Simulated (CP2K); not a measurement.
# AlAu (Pm-3m) in CP2K: reference runs, part 2 of 2

CP2K 2026.2. The steps go on from the part before.

## 3. Single point, PBE (atoms moved at random, drawn with an rms of 0.05 Å)

File alau_scf.inp:

```
&GLOBAL
  PROJECT alau_scf
  RUN_TYPE ENERGY_FORCE
  PRINT_LEVEL LOW
&END GLOBAL
&FORCE_EVAL
  METHOD QS
  STRESS_TENSOR ANALYTICAL
  &DFT
    BASIS_SET_FILE_NAME BASIS_MOLOPT_UZH
    POTENTIAL_FILE_NAME POTENTIAL_UZH
    &MGRID
      CUTOFF 500
      REL_CUTOFF 60
      NGRIDS 4
    &END MGRID
    &QS
      METHOD GPW
      EPS_DEFAULT 1.0E-10
    &END QS
    &KPOINTS
      SCHEME MONKHORST-PACK 8 8 8
      GAMMA_CENTERED T
      SYMMETRY T
      SYMMETRY_BACKEND SPGLIB
    &END KPOINTS
    &SCF
      SCF_GUESS ATOMIC
      EPS_SCF 1.0E-6
      MAX_SCF 100
      ADDED_MOS 13
      CHOLESKY OFF
      EPS_EIGVAL 1.0E-7
      &DIAGONALIZATION ON
        ALGORITHM STANDARD
      &END DIAGONALIZATION
      &MIXING ON
        METHOD BROYDEN_MIXING
        ALPHA 0.4
        BETA 1.5
        NBUFFER 8
      &END MIXING
      &SMEAR ON
        METHOD FERMI_DIRAC
        ELECTRONIC_TEMPERATURE [K] 580.226
      &END SMEAR
    &END SCF
    &XC
      &XC_FUNCTIONAL
        &GGA_X_PBE
        &END GGA_X_PBE
        &GGA_C_PBE
        &END GGA_C_PBE
      &END XC_FUNCTIONAL
    &END XC
    &PRINT
      &KPOINTS ON
      &END KPOINTS
      &MULLIKEN ON
      &END MULLIKEN
      &MO ON
        ENERGIES T
        OCCUPATION_NUMBERS T
        &EACH
          QS_SCF 0
        &END EACH
        ADD_LAST NUMERIC
      &END MO
      &LOWDIN ON
      &END LOWDIN
      &HIRSHFELD ON
        SHAPE_FUNCTION DENSITY
      &END HIRSHFELD
    &END PRINT
  &END DFT
  &SUBSYS
    &CELL
      A 3.2239420000 0.0000000000 0.0000000000
      B 0.0000000000 3.2239420000 0.0000000000
      C 0.0000000000 0.0000000000 3.2239420000
      PERIODIC XYZ
    &END CELL
    &COORD
      SCALED
      Au  0.4922070000 0.4970150000 0.4941560000
      Al  -0.0057380000 0.0087790000 0.0098280000
    &END COORD
    &KIND Au
      BASIS_SET TZVP-MOLOPT-PBE-GTH-q11
      POTENTIAL GTH-PBE-q11
    &END KIND
    &KIND Al
      BASIS_SET TZVP-MOLOPT-PBE-GTH-q3
      POTENTIAL GTH-PBE-q3
    &END KIND
    &PRINT
      &ATOMIC_COORDINATES ON
      &END ATOMIC_COORDINATES
      &CELL ON
      &END CELL
    &END PRINT
  &END SUBSYS
  &PRINT
    &FORCES ON
    &END FORCES
    &STRESS_TENSOR ON
    &END STRESS_TENSOR
  &END PRINT
&END FORCE_EVAL
```

Potentials or basis: POTENTIAL_UZH Au GTH-PBE-q11, Al GTH-PBE-q3; TZVP-MOLOPT-PBE-GTH basis.

Started as:

```bash
$ OMP_NUM_THREADS=1 cp2k.psmp -i alau_scf.inp -o alau_scf.out
```

alau_scf.out:

```text

 CP2K| version string:                                       CP2K version 2026.2
 CP2K| Input file name                                              alau_scf.inp

 GLOBAL| Force Environment number                                              1
 GLOBAL| Basis set file name                                    BASIS_MOLOPT_UZH
 GLOBAL| Potential file name                                       POTENTIAL_UZH
 GLOBAL| MM Potential file name                                     MM_POTENTIAL
 GLOBAL| Coordinate file name                                      __STD_INPUT__
 GLOBAL| Method name                                                        CP2K
 GLOBAL| Project name                                                   alau_scf
 GLOBAL| Run type                                                   ENERGY_FORCE
 GLOBAL| FFT library                                                       FFTW3
 GLOBAL| Diagonalization library                                       ScaLAPACK
 GLOBAL| Cholesky decomposition library                                ScaLAPACK
 GLOBAL| DGEMM library                                                      BLAS
 GLOBAL| Direct generalized diagonalization requested                          F
 GLOBAL| Matrix multiplication library                                 ScaLAPACK
 GLOBAL| Global print level                                                  LOW
 GLOBAL| Total number of message passing processes                             1
 GLOBAL| Number of threads for this process                                    1
 GLOBAL| CPU model name                                                  UNKNOWN

 CELL| Volume [angstrom^3]:                                            33.509015
 CELL| Vector a [angstrom]:       3.224     0.000     0.000   |a| =     3.223942
 CELL| Vector b [angstrom]:       0.000     3.224     0.000   |b| =     3.223942
 CELL| Vector c [angstrom]:       0.000     0.000     3.224   |c| =     3.223942
 CELL| Angle (b,c), alpha [degree]:                                    90.000000
 CELL| Angle (a,c), beta  [degree]:                                    90.000000
 CELL| Angle (a,b), gamma [degree]:                                    90.000000
 CELL| Numerically orthorhombic:                                             YES
 CELL| Periodicity                                                           XYZ

 CELL_REF| Volume [angstrom^3]:                                        33.509015
 CELL_REF| Vector a [angstrom     3.224     0.000     0.000   |a| =     3.223942
 CELL_REF| Vector b [angstrom     0.000     3.224     0.000   |b| =     3.223942
 CELL_REF| Vector c [angstrom     0.000     0.000     3.224   |c| =     3.223942
 CELL_REF| Angle (b,c), alpha [degree]:                                90.000000
 CELL_REF| Angle (a,c), beta  [degree]:                                90.000000
 CELL_REF| Angle (a,b), gamma [degree]:                                90.000000
 CELL_REF| Numerically orthorhombic:                                         YES
 CELL_REF| Periodicity                                                       XYZ

[... 8 lines left out ...]
 TOTAL NUMBERS AND MAXIMUM NUMBERS

  Total number of            - Atomic kinds:                                   2
                             - Atoms:                                          2
                             - Shell sets:                                     2
                             - Shells:                                        17
                             - Primitive Cartesian functions:                 10
                             - Cartesian basis functions:                     58
                             - Spherical basis functions:                     51

  Maximum angular momentum of- Orbital basis functions:                        3
                             - Local part of the GTH pseudopotential:          0
                             - Non-local part of the GTH pseudopotential:      4

 MODULE QUICKSTEP: ATOMIC COORDINATES IN ANGSTROM

   Atom Kind Element         X             Y             Z       Z(eff)     Mass
      1    1 Au   79      1.586847      1.602348      1.593130  11.0000 196.9666
      2    2 Al   13     -0.018499      0.028303      0.031685   3.0000  26.9815

[... 92 lines left out ...]
  ------------------------------------------------------------------------------
     1 NoMix/Diag. 0.40E+00     0.74606957       -35.3453424974 -3.53E+01
     2 Broy./Diag. 0.40E+00     0.10028898       -36.7372205503 -1.39E+00
     3 Broy./Diag. 0.40E+00     0.09236905       -35.8453742457  8.92E-01
     4 Broy./Diag. 0.40E+00     0.01258348       -35.2553090329  5.90E-01
     5 Broy./Diag. 0.40E+00     0.00993255       -35.1883101518  6.70E-02
     6 Broy./Diag. 0.40E+00     0.00849612       -35.2247362732 -3.64E-02
     7 Broy./Diag. 0.40E+00     0.00176208       -35.2346878200 -9.95E-03
     8 Broy./Diag. 0.40E+00     0.00046536       -35.2287407177  5.95E-03
     9 Broy./Diag. 0.40E+00     0.00016535       -35.2290715444 -3.31E-04
    10 Broy./Diag. 0.40E+00     0.00004078       -35.2294646360 -3.93E-04
    11 Broy./Diag. 0.40E+00     0.00000255       -35.2295410805 -7.64E-05
    12 Broy./Diag. 0.40E+00     0.00000159       -35.2295468729 -5.79E-06
    13 Broy./Diag. 0.40E+00     0.00000017       -35.2295491646 -2.29E-06

  *** SCF run converged in    13 steps ***

  Electronic density on regular grids:        -14.0000000000        0.0000000000
  Core density on regular grids:               13.9999999975       -0.0000000025
  Total charge density on r-space grids:       -0.0000000025
  Total charge density g-space grids:          -0.0000000025

  Overlap energy of the core charge distribution:               0.00000000009240
  Self energy of the core charge distribution:                -63.43096980980517
  Core Hamiltonian energy:                                     19.37262323532194
  Hartree energy:                                              14.87940316609641
  Exchange-correlation energy:                                 -6.05031861837980
  Electronic entropic energy:                                  -0.00028713794279
  Fermi energy:                                                 0.35677873314236

  Total energy:                                               -35.22954916462679
  Total energy (extrapolated to T->0):                        -35.22940559565539

 MO| EIGENVALUES AND OCCUPATION NUMBERS FOR K POINT 1
 MO|
 MO|  Index      Eigenvalue [a.u.]        Eigenvalue [eV]             Occupation
 MO|      1               0.080735               2.196918               2.000000
 MO|      2               0.102806               2.797507               2.000000
 MO|      3               0.102854               2.798801               2.000000
 MO|      4               0.186871               5.085009               2.000000
 MO|      5               0.186886               5.085421               2.000000
 MO|      6               0.237268               6.456383               2.000000
[... 354 lines left out ...]
 MO|     19               1.293989              35.211235               0.000000
 MO|     20               1.311838              35.696916               0.000000
 MO| Sum:                                                              14.000000
 MO| E(Fermi):            0.356779 a.u.          9.708443 eV

 [... the levels of further k-points ...]

 !-----------------------------------------------------------------------------!
                     Mulliken Population Analysis

 #  Atom  Element  Kind  Atomic population                           Net charge
       1     Au       1         10.738056                              0.261944
       2     Al       2          3.261944                             -0.261944
 # Total charge                             14.000000                 -0.000000

 !-----------------------------------------------------------------------------!

 !-----------------------------------------------------------------------------!
                           Hirshfeld Charges

  #Atom  Element  Kind  Ref Charge     Population                    Net charge
      1       Au     1      11.000         10.964                         0.036
      2       Al     2       3.000          3.036                        -0.036

  Total Charge                                                           -0.000
 !-----------------------------------------------------------------------------!

 LOWDIN POPULATION ANALYSIS

 #  Atom  Element  Kind  Atomic population                           Net charge
       1     Au       1         11.963516                             -0.963516
       2     Al       2          2.036484                              0.963516
 # Total charge                             14.000000                 -0.000000

 ENERGY| Total FORCE_EVAL ( QS ) energy [hartree]            -35.229549207999256

 FORCES| Atomic forces [hartree/bohr]
 FORCES|   Atom     x               y               z               |f|
 FORCES|      1  2.41603888E-04  1.35555834E-03  1.78318855E-03   2.25292526E-03
 FORCES|      2 -2.40402755E-04 -1.35445300E-03 -1.78170977E-03   2.25096116E-03
 FORCES| Sum     1.20113297E-06  1.10533718E-06  1.47877531E-06
 FORCES| Total atomic force                                       2.20255922E-06

 STRESS| Analytical stress tensor [bar]
 STRESS|                        x                   y                   z
 STRESS|      x        1.65363062159E+04   1.64159595900E+02   2.23162714189E+02
 STRESS|      y        1.64159595900E+02   1.60450218480E+04   1.30076091640E+03
 STRESS|      z        2.23162714189E+02   1.30076091640E+03   1.56585551970E+04
 STRESS| 1/3 Trace                                             1.60799610869E+04
 STRESS| Determinant                                           4.12550751764E+12

 STRESS| Eigenvectors and eigenvalues of the analytical stress tensor [bar]
 STRESS|                        1                   2                   3
 STRESS| Eigenvalues   1.45348190800E+04   1.64382153748E+04   1.72668488061E+04
 STRESS|      x          -0.031287440328     -0.937227765398      0.347311404716
 STRESS|      y          -0.650337867729      0.282956671067      0.704979560055
 STRESS|      z           0.759000496624      0.203812752463      0.618367696487
```

Hardware: 1 thread of Arm Neoverse V2, shared host.

What came out:

- Free energy: -958.6448 eV
- Pressure: 1.6 GPa
- Largest force: 0.116 eV/Å
- Band gap on the k mesh: none (metal or under the smearing width)
- Mulliken charges: Au +0.26; Al -0.26 e
- Hirshfeld charges: Au +0.04; Al -0.04 e

Forces on the atoms (eV/Å):
```
Au   0.012  0.070  0.092
Al  -0.012 -0.070 -0.092
```

Caveat: Mulliken charges move with the basis; the basis of atomic orbitals isn't converged, which shifts pressures, moduli and gaps. The run has no spin-orbit coupling, so splittings on Au are missing.
